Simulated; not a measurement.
**SnH+ (singlet): inputs that go wrong at distance Sn1–H2 = 4.814 Å**

3 inputs are run for SnH+ (singlet) as typed; the log has to tell whether the result can be used and what must change.

Method: the settings change from run to run; program: unnamed code, Gaussian basis.

17 further runs of the same task are left out: 15 that didn't finish, 2 set aside as unsound or not needed.

## (1) What is computed

The geometry derives from a PBE0/def2-TZVP stationary point (not a proven minimum). One bond is set to the value named and the two fragments are kept rigid. No spin-orbit coupling is included. Elements past krypton take def2 core potentials.

2 atoms, charge 1, spin multiplicity 1.

Atoms are counted from 1 here; the program's logs count them from 0.

No contacts short enough for the rule that draws bonds.

## (2) Attempt 1

The input, in.yaml:

```yaml
crystal:
  periodic: [false, false, false]
  atoms:
    - {symbol: Sn, position_ang: [0.000000, 0.000000, 0.000000]}
    - {symbol: H, position_ang: [0.000000, 0.000000, 4.814000]}
basis:
  gaussian: {orbitals: def2-TZVPP}
total_charge: 1
correlation: {active_space: {ras: {orbitals: [2, 0, 53], electrons: 4, max_holes: 2, max_particles: 2}, fixed_orbitals: true}}
accuracy: high
frozen_core: true
output: {forces: true}
```

Started as:

```sh
$ dft run in.yaml --threads 1 --pin off --events-out ev --progress --plain --max-ram 2393MiB
```

Standard output:

```text
Error: YAML parse error: error: line 11 column 1: unknown field `frozen_core`, expected one of crystal, accuracy, basis, kpoints, hamiltonian, magnetization, projection, total_charge, correlation, batch, efield, external_charges, scf, relax, neb, saddle, md, ramp, phonons, dielectric, real_time, elastic, magnetic_configurations, gw, evaluate, workflow, output, checkpoint, execution
  --> <input>:11:1
   |
 9 | correlation: {active_space: {ras: {orbitals: [2, 0, 53], electron…
10 | accuracy: high
11 | frozen_core: true
   | ^ unknown field `frozen_core`, expected one of crystal, accuracy, basis, kpoints, hamiltonian, magnetization, projection, total_charge, correlation, batch, efield, external_charges, scf, relax, neb, saddle, md, ramp, phonons, dielectric, real_time, elastic, magnetic_configurations, gw, evaluate, workflow, output, checkpoint, execution
12 | output: {forces: true}
   |
```

Wall time 0.03 s (1 thread of Arm Neoverse V1, shared host).

What is wrong: The run was refused. The input holds a key that the program doesn't read here. Fix: remove it or spell it as the reference does.

## (3) Attempt 2

The input, in.yaml:

```yaml
crystal:
  periodic: [false, false, false]
  atoms:
    - {symbol: Sn, position_ang: [0.000000, 0.000000, 0.000000]}
    - {symbol: H, position_ang: [0.000000, 0.000000, 4.814000]}
basis:
  gaussian: {orbitals: def2-SVP}
total_charge: 1
correlation: {method: fic_mrcisd_q, electrons: outside_noble_gas, active_space: {window: {electrons: 6, orbitals: 2}}}
```

The command is unchanged.

Standard output:

```text
Functional definition: HF
  name "HF"
  cite "Fock, Z. Phys. 61, 126 (1930) doi:10.1007/BF01340294"
  parent pbe
  exchange = exact_x
  correlation = 0
394 factors; integrals over basis functions are off by at most 1.5e-4 eV
mean field evaluation 1: about -5802.4674 eV, gradient 1.3e1 eV
mean field evaluation 2: about -5802.4675 eV, gradient 1.3e1 eV
mean field evaluation 4: about -5803.1922 eV, gradient 7.4e0 eV
mean field evaluation 8: about -5803.1921 eV, gradient 7.4e0 eV
mean field evaluation 16: about -5807.2183 eV, gradient 5.8e0 eV
mean field evaluation 32: about -5806.9156 eV, gradient 1.8e-6 eV
mean field evaluation 64: about -5807.0496 eV, gradient 5.1e-1 eV
mean field evaluation 96: about -5806.9156 eV, gradient 1.3e-3 eV
mean field -5807.67193186 eV, -213.4280069143 hartree, gradient 2.2e-6 eV, S^2 0.000000; 8 other end points of the search recorded, 0 dependent functions left out; unrestricted orbitals would lower it
reference -5807.67193186 eV, -213.4280069143 hartree; 11, 11 occupied and 20, 20 virtual orbitals, 394 factors
Error: 6 electrons in 2 orbitals form no window around the highest filled level of the reference
```

Wall time 0.45 s (1 thread of Arm Neoverse V1, shared host).

What is wrong: The run stopped with an error. The active window can't be built from these electrons and orbitals. Cure: choose counts that fit the spin, the electrons and the basis.

## (4) Attempt 3

The input, in.yaml:

```yaml
crystal:
  periodic: [false, false, false]
  atoms:
    - {symbol: Sn, position_ang: [0.000000, 0.000000, 0.000000]}
    - {symbol: H, position_ang: [0.000000, 0.000000, 2.547569]}
basis:
  gaussian: {orbitals: def2-TZVPP}
total_charge: 1
correlation: {active_space: {ras: {orbitals: [2, 0, 53], electrons: 4, max_holes: 2, max_particles: 2}, fixed_orbitals: true}}
accuracy: high
output: {forces: true}
```

Same command.

Standard output (excerpt; [...] marks lines left out):

```text
Functional definition: HF
  name "HF"
  cite "Fock, Z. Phys. 61, 126 (1930) doi:10.1007/BF01340294"
  parent pbe
[...]
1046 factors; integrals over basis functions are off by at most 3.1e-9 eV
[...]
mean field -5811.96934756 eV, -213.5859340286 hartree, gradient 2.8e-8 eV, S^2 0.000000; 0 other end points of the search recorded, 0 dependent functions left out
reference -5811.96934756 eV, -213.5859340286 hartree; 11, 11 occupied and 53, 53 virtual orbitals, 1046 factors
state -5814.36455757 eV, -213.6739563727 hartree
[...]
Total energy: -5814.36455757 eV, -213.6739563727 hartree
Atom 0 at     0.000000     0.000000     0.000000 Å, force     0.000000    -0.000000     2.272620 eV/Å
Atom 1 at     0.000000     0.000000     2.547569 Å, force     0.000000    -0.000000    -2.272620 eV/Å
Dipole moment:    -0.000000    -0.000000    -0.188307 e Å
```

It took 5.5 s on 1 thread of Arm Neoverse V1, shared host; peak memory 0.33 GiB.

**Diagnosis.** The run converged, which proves nothing about the input. The coordinates are scaled by the bohr-ångström factor. The shortest distance is 2.55 Å, against 4.81 Å in the geometry of step 1. Its energy belongs to another geometry. Cure: restore the coordinates in ångström.

## (5) Summary

| attempt | level | ended | cause | time |
| --- | --- | --- | --- | --- |
| 1 | CISD/def2-TZVPP | refused | the input holds a key that the program doesn't read here | 0.03 s |
| 2 | MRCISD+Q(6,2)/def2-SVP | stopped by an error | the active window can't be built from these electrons and orbitals | 0.45 s |
| 3 | CISD/def2-TZVPP | converged | the coordinates are scaled by the bohr-ångström factor | 5.5 s |

1 refused, 1 stopped by an error, 1 converged. The input that converges on a wrong geometry or spin is the dangerous one: no error points at it, so geometry and ⟨S²⟩ have to be checked.
